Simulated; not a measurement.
# N₂ on a NaCl(111) slab cut from the Fm-3m phase: a probe moved over the surface at fixed height, part 2 of 2

A grid of calculations on N₂ on a NaCl(111) slab cut from the Fm-3m phase (4 atoms of substrate and one adsorbate in a 1 × 1 cell), to see where the energy is lowest and how it rises around there.

DFT PBE+D3(BJ), scalar-relativistic, plane waves, PAW. Earlier steps stand in the parts before.

## Step 10: Grid point (3/6, 2/6) of the map's two axes

The COD cell was measured well above room temperature, so it is larger than a cold one.

input.yaml reads:

```yaml
crystal:
  lattice:
    - [3.942468842, 0.0, 0.0]
    - [-1.971234421, 3.4142781708, 0.0]
    - [0.0, 0.0, 23.782939435]
  atoms:
    - { symbol: Cl, position: [0.3333333333, 0.6666666667, 0.168187789] }
    - { symbol: Na, position: [0.6666666667, 0.3333333333, 0.2358626098] }
    - { symbol: Cl, position: [0.0, 0.0, 0.3271120665] }
    - { symbol: Na, position: [0.3333333333, 0.6666666667, 0.3777051806] }
    - { symbol: "N", position: [0.8333333333, 1.0, 0.5332788855] }
    - { symbol: "N", position: [0.8333333333, 1.0, 0.5795305274] }
basis:
  ecutwfc: 420
kpoints:
  mp_grid: { grid: [9, 9, 1] }
hamiltonian:
  xc: pbe
  dispersion: d3bj
scf:
  occupations: { method: gaussian, width: 0.05 }
output:
  forces: true
  eigenvalues: true
  write_density: true
  write_potential: true
  elf: true
  volumetric_format: npy
efield:
  axis: 3
  dipole_correction: true
  ramp_width: 0.04
```

Run with:

```console
$ dft run input.yaml --threads 1 --pin off --max-ram 3072MiB --backend cpu --events-out ev --progress --plain --runs-dir out
```

Output:

```text
Warning: RAYON_NUM_THREADS=1 ignored (pool sized by the plan → 1); use --threads N
Engine: dft, x86_64-unknown-linux-gnu
Pseudopotentials: kind: paw
Pseudopotential: Cl, paw, valence charge 7, recommended cutoff 420 eV (normal), Cl.paw
Pseudopotential: Na, paw, valence charge 9, recommended cutoff 420 eV (normal), Na.paw
Pseudopotential: N, paw, valence charge 5, recommended cutoff 420 eV (normal), N.paw
Functional definition: PBE
  parameter kappa = 0.804
  parameter beta = 0.06672455060314922
  exchange = pbe_x(kappa = kappa, mu = beta*pi^2/3)
  correlation = pbe_c(beta = beta)
Crystal: 6 atoms, lattice volume = 320.135 Å³
Basis set: ecut = 420 eV, 6319 PW (Γ), exchange–correlation on 54×54×320 points (8 copies of the dense FFT grid, shifted against one another)
Bands: 27, of which v1, the nominal top of the filled ones, is band 21 counted from 1 (20 counted from 0)
Symmetry: 1 space group operations
Space group: P1 (ITA 1), of the structure as read, at distance tolerance 6.8e-5 Å
k-points: 41 of 81 (time reversal used)
Non-local potential: Cl, projectors of the file, l = 0: 2, l = 1: 2, l = 2: 2
Non-local potential: Na, projectors of the file, l = 0: 3, l = 1: 2, l = 2: 1
Non-local potential: N, projectors of the file, l = 0: 2, l = 1: 2, l = 2: 1
PAW form: soft (Blöchl's): semilocal exchange-correlation on the pseudo side does not see the compensation charge
PAW one-centre angular grid: Cl, 110 points (default); XC on 64 Gauss nodes
PAW one-centre angular grid: Na, 110 points (default); XC on 64 Gauss nodes
PAW one-centre angular grid: N, 110 points (default); XC on 64 Gauss nodes
Initial density: superposition of atomic densities (neutral atoms: chi_scale 0, normalization atom), corrected by the library's trained network
Initial wavefunctions: pseudopotential atomic-orbital guess
Functional: x = pbe(κ = 0.804, μ = 0.2195149727645171), c = pbe(β = 0.06672455060314922)
SCF iter   1: F=—  HF=-5905.859793 eV  |F-HF|=—  |Δ(HF+E_count)|=         —  Δρ=6.10e-3  dr2=1.39e0  ethr=1.77e-3  p=0.228 e·Å  D=1.29e-1 V/Å  ΔV_dip=-3.07 eV  dr2_dipole=8.85e-1  V_vac-E_F(+/−)=4.76/7.82 eV  ⟨swp⟩=8.8  Hψ=6220  notcnv=0  defer=4
efield: sawtooth ramp at fractional position 0.8539 (placed from the atoms, in the widest stretch of the axis that holds none; the zero of the levels goes with the place), width 0.0400; the density the first Hamiltonian is built on has a dipole p = 0.228 e·Å; the dipole correction subtracts the counter field D = 1.29e-1 V/Å, which shifts the + side's vacuum level by -3.07 eV against the − side's; the planar-averaged density in the ramp window peaks in size at 7.0e-5 e/Å³
preconditioner: auto → Resta (q_TF=auto, 1.945 Å⁻¹)  ε∞=2.2  [insulator: Δε(μ)=0.786 eV  Ē_g=8.917 eV  σ=0.050 eV  W_gap=1.00  n_scr=44 (ndim 8)  ℏωp=9.7 eV  f_vac=0.555  D(μ)=0.00/eV (n_scr^D=0)  ε∞_Penn≈2.2  vacuum switching on, ρ_ref=5.8e-3 e/Å³]
SCF iter   2: F=—  HF=-5918.683995 eV  |F-HF|=—  |Δ(HF+E_count)|=    1.28e1  Δρ=1.31e-1  dr2=9.00e2  ethr=1.77e-3  p=0.692 e·Å  D=3.91e-1 V/Å  ΔV_dip=-9.30 eV  dr2_dipole=6.10e2  V_vac-E_F(+/−)=0.31/9.61 eV  ⟨swp⟩=2.9  Hψ=1989  notcnv=0  defer=59  recentre
preconditioner: auto → LDOS  [metal: Δε(μ)=0.050 eV  Ē_g=8.605 eV  σ=0.050 eV  W_gap=0.48  n_scr=44 (ndim 8)  ℏωp=9.7 eV  f_vac=0.556  D(μ)=3.85/eV (n_scr^D=10)  β→1.0]
SCF iter   3: F=—  HF=-5905.841719 eV  |F-HF|=—  |Δ(HF+E_count)|=    1.28e1  Δρ=5.54e-3  dr2=1.32e0  ethr=1.77e-3  p=0.236 e·Å  D=1.34e-1 V/Å  ΔV_dip=-3.18 eV  dr2_dipole=8.36e-1  V_vac-E_F(+/−)=4.70/7.88 eV  ⟨swp⟩=2.5  Hψ=1924  notcnv=0  defer=27
SCF iter   4: F=—  HF=-5905.812428 eV  |F-HF|=—  |Δ(HF+E_count)|=   2.93e-2  Δρ=5.48e-3  dr2=1.25e0  ethr=1.77e-3  p=0.242 e·Å  D=1.37e-1 V/Å  ΔV_dip=-3.25 eV  dr2_dipole=8.25e-1  V_vac-E_F(+/−)=4.75/8.00 eV  ⟨swp⟩=1.0  Hψ=1435  notcnv=0  defer=29
SCF iter   5: F=—  HF=-5905.761401 eV  |F-HF|=—  |Δ(HF+E_count)|=   5.10e-2  Δρ=4.92e-3  dr2=1.15e0  ethr=1.77e-3  p=0.263 e·Å  D=1.49e-1 V/Å  ΔV_dip=-3.53 eV  dr2_dipole=7.54e-1  V_vac-E_F(+/−)=4.57/8.10 eV  ⟨swp⟩=1.0  Hψ=1038  notcnv=0  defer=29
SCF iter   6: F=—  HF=-5905.661952 eV  |F-HF|=—  |Δ(HF+E_count)|=   9.94e-2  Δρ=3.18e-3  dr2=4.05e-1  ethr=1.77e-3  p=0.305 e·Å  D=1.73e-1 V/Å  ΔV_dip=-4.10 eV  dr2_dipole=2.73e-1  V_vac-E_F(+/−)=4.19/8.30 eV  ⟨swp⟩=1.1  Hψ=1430  notcnv=0  defer=71
SCF iter   7: F=—  HF=-5905.676431 eV  |F-HF|=—  |Δ(HF+E_count)|=   1.45e-2  Δρ=3.80e-3  dr2=7.73e-1  ethr=9.64e-4  p=0.298 e·Å  D=1.69e-1 V/Å  ΔV_dip=-4.01 eV  dr2_dipole=5.24e-1  V_vac-E_F(+/−)=4.25/8.26 eV  ⟨swp⟩=1.0  Hψ=1042  notcnv=0  defer=74
SCF iter   8: F=—  HF=-5905.626618 eV  |F-HF|=—  |Δ(HF+E_count)|=   4.98e-2  Δρ=2.91e-3  dr2=1.98e-1  ethr=9.64e-4  p=0.331 e·Å  D=1.87e-1 V/Å  ΔV_dip=-4.45 eV  dr2_dipole=6.70e-2  V_vac-E_F(+/−)=3.89/8.34 eV  ⟨swp⟩=1.6  Hψ=1058  notcnv=0  defer=74
SCF iter   9: F=—  HF=-5905.634481 eV  |F-HF|=—  |Δ(HF+E_count)|=   7.86e-3  Δρ=3.15e-3  dr2=5.37e-1  ethr=4.71e-4  p=0.322 e·Å  D=1.82e-1 V/Å  ΔV_dip=-4.33 eV  dr2_dipole=3.74e-1  V_vac-E_F(+/−)=3.97/8.30 eV  ⟨swp⟩=1.5  Hψ=1457  notcnv=0  defer=63  recentre
SCF iter  10: F=—  HF=-5905.619929 eV  |F-HF|=—  |Δ(HF+E_count)|=   1.46e-2  Δρ=2.74e-3  dr2=2.91e-1  ethr=4.71e-4  p=0.331 e·Å  D=1.87e-1 V/Å  ΔV_dip=-4.45 eV  dr2_dipole=1.97e-1  V_vac-E_F(+/−)=3.87/8.32 eV  ⟨swp⟩=2.0  Hψ=1188  notcnv=0  defer=63
[... 21 lines left out ...]
SCF iter  32: F=—  HF=-5905.601798 eV  |F-HF|=—  |Δ(HF+E_count)|=   1.14e-3  Δρ=1.13e-2  dr2=5.26e0  ethr=6.29e-5  p=0.424 e·Å  D=2.39e-1 V/Å  ΔV_dip=-5.69 eV  dr2_dipole=3.59e0  V_vac-E_F(+/−)=2.88/8.58 eV  ⟨swp⟩=1.0  Hψ=1066  notcnv=0  defer=41
SCF iter  33: F=—  HF=-5905.557251 eV  |F-HF|=—  |Δ(HF+E_count)|=   4.45e-2  Δρ=8.02e-4  dr2=1.61e-2  ethr=6.29e-5  p=0.401 e·Å  D=2.27e-1 V/Å  ΔV_dip=-5.39 eV  dr2_dipole=5.43e-3  V_vac-E_F(+/−)=3.06/8.46 eV  ⟨swp⟩=3.3  Hψ=1575  notcnv=0  defer=41
SCF iter  34: F=—  HF=-5905.562292 eV  |F-HF|=—  |Δ(HF+E_count)|=   5.04e-3  Δρ=3.52e-3  dr2=4.90e-1  ethr=3.82e-5  p=0.411 e·Å  D=2.32e-1 V/Å  ΔV_dip=-5.52 eV  dr2_dipole=3.30e-1  V_vac-E_F(+/−)=2.98/8.50 eV  ⟨swp⟩=2.1  Hψ=1576  notcnv=0  defer=41  recentre
SCF iter  35: F=—  HF=-5905.556497 eV  |F-HF|=—  |Δ(HF+E_count)|=   5.79e-3  Δρ=2.36e-4  dr2=1.25e-3  ethr=3.82e-5  p=0.402 e·Å  D=2.27e-1 V/Å  ΔV_dip=-5.41 eV  dr2_dipole=1.87e-5  V_vac-E_F(+/−)=3.05/8.46 eV  ⟨swp⟩=2.1  Hψ=1180  notcnv=0  defer=41
SCF iter  36: F=—  HF=-5905.556450 eV  |F-HF|=—  |Δ(HF+E_count)|=   4.70e-5  Δρ=1.58e-4  dr2=6.93e-4  ethr=2.97e-6  p=0.402 e·Å  D=2.27e-1 V/Å  ΔV_dip=-5.40 eV  dr2_dipole=3.22e-4  V_vac-E_F(+/−)=3.05/8.46 eV  ⟨swp⟩=1.0  Hψ=1075  notcnv=0  defer=41
SCF iter  37: F=—  HF=-5905.556431 eV  |F-HF|=—  |Δ(HF+E_count)|=   1.92e-5  Δρ=4.52e-5  dr2=5.30e-5  ethr=1.65e-6  p=0.402 e·Å  D=2.27e-1 V/Å  ΔV_dip=-5.41 eV  dr2_dipole=1.52e-5  V_vac-E_F(+/−)=3.05/8.46 eV  ⟨swp⟩=1.0  Hψ=1066  notcnv=0  defer=41
SCF iter  38: F=—  HF=-5905.556411 eV  |F-HF|=—  |Δ(HF+E_count)|=   1.91e-5  Δρ=6.13e-5  dr2=1.83e-4  ethr=1.26e-7  p=0.402 e·Å  D=2.27e-1 V/Å  ΔV_dip=-5.40 eV  dr2_dipole=1.28e-4  V_vac-E_F(+/−)=3.05/8.46 eV  ⟨swp⟩=1.4  Hψ=1156  notcnv=0  defer=41
SCF iter  39: F=—  HF=-5905.556410 eV  |F-HF|=—  |Δ(HF+E_count)|=   1.06e-6  Δρ=3.04e-5  dr2=3.96e-5  ethr=1.26e-7  p=0.402 e·Å  D=2.27e-1 V/Å  ΔV_dip=-5.41 eV  dr2_dipole=2.76e-5  V_vac-E_F(+/−)=3.05/8.46 eV  ⟨swp⟩=1.0  Hψ=1067  notcnv=0  defer=41
SCF iter  40: F=—  HF=-5905.556410 eV  |F-HF|=—  |Δ(HF+E_count)|=   3.87e-7  Δρ=9.17e-6  dr2=3.74e-6  ethr=9.43e-8  p=0.402 e·Å  D=2.27e-1 V/Å  ΔV_dip=-5.41 eV  dr2_dipole=2.37e-6  V_vac-E_F(+/−)=3.05/8.46 eV  ⟨swp⟩=1.0  Hψ=1066  notcnv=0  defer=41
SCF iter  41: F=-5905.556410 eV  HF=-5905.556410 eV  |F-HF|=1.17e-7  |Δ(HF+E_count)|=   4.11e-8  Δρ=2.12e-6  dr2=8.50e-8  ethr=2.38e-10  p=0.402 e·Å  D=2.27e-1 V/Å  ΔV_dip=-5.41 eV  dr2_dipole=4.45e-8  V_vac-E_F(+/−)=3.05/8.46 eV  ⟨swp⟩=17.9  Hψ=8357  notcnv=0
SCF 1 converged in 41 iterations: F = -5905.556410 eV  dr2 = 8.50e-8
WARN: The output density's exchange-correlation potential varies sharply where the density is thin. Do not read a vacuum level from v_tot or v_xc, or from such a field of the output density. On a cell that repeats whose density bears no net charge and no dipole along the vacuum's axis use v_es (v_loc + v_h of the components); under efield.dipole_correction with no amplitude use v_es + v_field, which holds any external_charges[].barrier, or the levels of the report's work_function block, which leave it out; under a non-zero efield.amplitude the vacuum is tilted and has no level; on a cell that repeats and bears such a dipole with no correction it is tilted too, and efield.dipole_correction with no amplitude gives each side of its ramp a level where efield: is served; in a cell that repeats whose density bears a net charge (total_charge, or a fill off its count) it is curved and has none; of a slab under crystal.periodic whose density bears no net charge use v_es, which has a level on each side, short of where the two are joined; of another it falls or rises all the way out and has none; of a slab beside external_charges read slab_vacuum_level instead, which it has where they leave it neutral. The grid or the basis barely resolves most such structure, and the values can differ between equally converged runs; as a rule a tighter scf.convergence.dr2_threshold does not remove it. Where the density itself ripples (under the LDA too) a higher basis.ecutwfc lessens it. The files hold the spikes' plane waves up to the density's cutoff. Files: v_tot_of_output_density and the like, and their columns of v_z.tsv (output.write_potential); v_xc_of_output_density and the like, and their columns of v_comp_z.tsv (output.write_potential_components). Measured: with its Gaussian average of σ = 0.25 Å subtracted twice, the exchange-correlation potential is over 0.1 eV at 116 of the grid points where the equally averaged density (valence and model cores) is under 1e-3 e/Å³, and 0.385 eV at the most among them, at an averaged density of 9.6e-4 e/Å³. The input density's (outcome.potential() and, of a run that writes arrays, v_tot and v_xc) is over 0.1 eV, so measured, at 116 points of its own thin density, 0.385 eV at the most. See output.write_potential in the manual, Limitations
SCF converged after 41 iterations
Free energy (F): -5905.556410 eV
Harris-Foulkes:  -5905.556410 eV  (|F-HF|=1.17e-7)
Internal energy: -5905.548259 eV  (E = F + TS)
E sigma→0 (E₀):  -5905.552334 eV
Entropy (-TS):   -0.008151 eV (-1.359 meV/atom)
Fermi energy:    -1.723297 eV
Dipole field:    D = 0.227636 V/Å  (p = 0.402729 e·Å, saw-weighted, corrected)
Work function:   Φ+ = 3.0453 eV   Φ− = 8.4591 eV
Levels:          The Fermi level and band energies are counted from a zero that moves with the ramp; work functions are not
--- Per-component energies (eV) ---
  E_band       = -785.856565
  E_kinetic    = 815.340293
  E_local      = -17441.723456  (includes V_loc(G=0)·N_el)
  E_nonlocal   = 383.373006
  E_hartree    = 8026.565010
  E_xc         = -407.832464
  E_vxc        = -490.381430  (∫ρ·V_xc dr)
  E_paw        = -2099.570039  (= ΣΔE_a)
  E_vpaw       = -111.891428  (= ΣTr[D̂ρ^β])
  E_aug_tail   = 0.000294  (compensation charges beyond the density's cutoff)
  E_efield     = 0.045838  (sawtooth field / dipole correction)
  E_vefield    = 6.311277  (∫n·V_field dr)
  E_ewald      = 4818.899257
  E_disp       = -0.645996  (pairwise vdW)
  E_smearing   = -0.008151  (= −TS)
  E_closure    = -0.000000  (closes the sum)
  Σ components = -5905.556410   (vs F -5905.556410, Δ=0.00e0)
--- Forces (eV/Å), atoms counted from 1 ---
  atom   1  Cl     0.00006685    -0.00001161     1.10409043
  atom   2  Na    -0.00003855    -0.00000551    -1.11732293
  atom   3  Cl     0.00104138    -0.00005874     0.11216922
  atom   4  Na     0.00367401     0.00202375    -0.05354075
  atom   5  N     -0.00636157    -0.00274038    -1.11080834
  atom   6  N      0.00161756     0.00079174     1.06541223
  max |Σ_I F_I| component: 7.52e-7 eV/Å
--- Band table (eV; the first three rows and the last of 41) ---
  k-point 0: bands = ["-55.3327", "-52.4919", "-27.3510", "-27.2762", "-27.2414", "-27.2411", "-24.4089", "-24.3963", "-24.3963", "-18.2973", "-14.1945", "-12.7990", "-10.5833", "-10.5816", "-9.6396", "-6.9286", "-5.9062", "-5.9062", "-2.8102", "-1.8561", "-1.6551", "-1.6551", "-0.7966", "-0.7951", "0.7932", "1.0790", "1.8863"]
  k-point 1: bands = ["-55.3326", "-52.4918", "-27.3479", "-27.2757", "-27.2442", "-27.2418", "-24.4084", "-24.3984", "-24.3967", "-18.2726", "-14.1725", "-12.7850", "-10.6422", "-10.5937", "-9.6008", "-6.8794", "-6.1208", "-5.9421", "-2.7485", "-1.8596", "-1.7332", "-1.6911", "-0.8773", "-0.8144", "0.9583", "1.3408", "2.0641"]
  k-point 2: bands = ["-55.3324", "-52.4916", "-27.3400", "-27.2743", "-27.2518", "-27.2434", "-24.4071", "-24.4039", "-24.3979", "-18.2092", "-14.1161", "-12.7492", "-10.7779", "-10.6205", "-9.5184", "-6.7559", "-6.5889", "-6.0305", "-2.6276", "-2.2807", "-1.7798", "-1.5502", "-0.9161", "-0.8598", "1.4056", "1.9559", "2.5251"]
  k-point 40: bands = ["-55.3321", "-52.4914", "-27.3265", "-27.2716", "-27.2636", "-27.2473", "-24.4123", "-24.4045", "-24.4011", "-18.0980", "-14.0168", "-12.6869", "-10.9532", "-10.6922", "-9.4063", "-7.1903", "-6.5128", "-6.2811", "-2.8851", "-2.3870", "-2.0244", "-1.6394", "-0.9991", "-0.0477", "1.8767", "2.6710", "3.2271"]
```

Run time: 78 s. Hardware: 1 thread of Intel Xeon Platinum 8259CL at 2.50GHz (Skylake/Cascade Lake), shared host; peak memory 0.65 GiB.

Read from this run: work function 3.05 eV (top face), 8.46 eV (bottom face); dipole along +c 0.403 e·Å per cell.

Density in a lattice plane of the grid's cell (edges 3.94 and 23.78 Å, at 0.000 of the third edge), which holds Cl and N.

Ten even steps from '0' (0.00 e/Å³) to '9' (4.57 e/Å³):
```
000000
000000
000000
000000
000000
000000
000000
100015
200029
000001
000000
000000
320002
310001
000000
000000
000000
000000
000000
000000
```
Columns run along the first of these edges and rows up along the second, over one cell in 6 and 20 even steps from the bottom left corner. Atoms in the plane (fractional): Cl at (0.00, 0.33), N at (0.83, 0.53), N at (0.83, 0.58).

ELF in the same plane.

Ten even steps from '0' (0.00) to '9' (0.96):
```
000000
000000
000000
000000
000000
000000
400046
940499
720276
920299
000000
420002
894049
995059
000000
004540
006760
000100
000000
000000
```
Columns run along the first of these edges and rows up along the second, over one cell in 6 and 20 even steps from the bottom left corner. Atoms in the plane (fractional): Cl at (0.00, 0.33), N at (0.83, 0.53), N at (0.83, 0.58).

Both are smooth fields of the valence electrons: close to the nuclei they are not physical.

Maxima of ELF outside the ion cores: 0.97 beside N, off the lines to its neighbours, 0.8 Å from N; 0.90 in the shell around Cl, 0.8 Å from Cl; 0.85 on the N–N line, 0.5 Å from N.

## Step 11: The map

10 points were computed, 26 more follow by symmetry. Energies in meV, from the lowest computed point:

```
position of N5 along the second surface vector, from above Na4 ↓, position of N5 along the first surface vector, from above Na4 →   0/6   1/6   2/6   3/6   4/6   5/6
                                                                                                                              5/6   2.9   6.7  10.7  10.7   6.7   2.9
                                                                                                                              4/6   8.5  10.7  11.8  10.7   8.5   7.5
                                                                                                                              3/6  11.3  10.7  10.7  11.3  12.0  12.0
                                                                                                                              2/6   8.5   6.7   8.5  12.0  13.7  12.0
                                                                                                                              1/6   2.9   2.9   7.5  12.0  12.0   7.5
                                                                                                                              0/6   0.0   2.9   8.5  11.3   8.5   2.9
```

Energy (meV) at eleven even steps along the easiest path on the interpolated surface, from (0/6, 0/6) of the map's two axes: 0.0, 0.8, 2.9, 6.0, 9.0, 11.0, 10.6, 7.6, 4.2, 1.3, 0.0.

## Step 12: What came out

The summary covers parts 1 to 2.

```
              quantity                                                                  value
          lowest point  the top site over a surface Na atom, (0/6, 0/6) of the map's two axes
highest computed point            (4/6, 2/6) of the map's two axes, 13.7 meV above the lowest
   time for all points                                       9.2 min on 1 thread, shared host
```

What this shows: The lowest computed point is at the top site over a surface Na atom, (0/6, 0/6) of the map's two axes. No other kind of well shows on this grid. The highest computed point, a threefold hollow over a second-layer Cl atom, (4/6, 2/6) of the map's two axes, lies 13.7 meV above the lowest. On the interpolated surface the easiest way out of the lowest well to its copy in the next cell or period passes a barrier of about 11 meV. The runs have no spin polarisation; a magnetic state may lie lower. The host is rigid and the atom is kept to this plane, so wells and barriers of the map are not those of diffusion. The final runs have no spin polarisation, so no magnetic state was tried and one may lie lower.
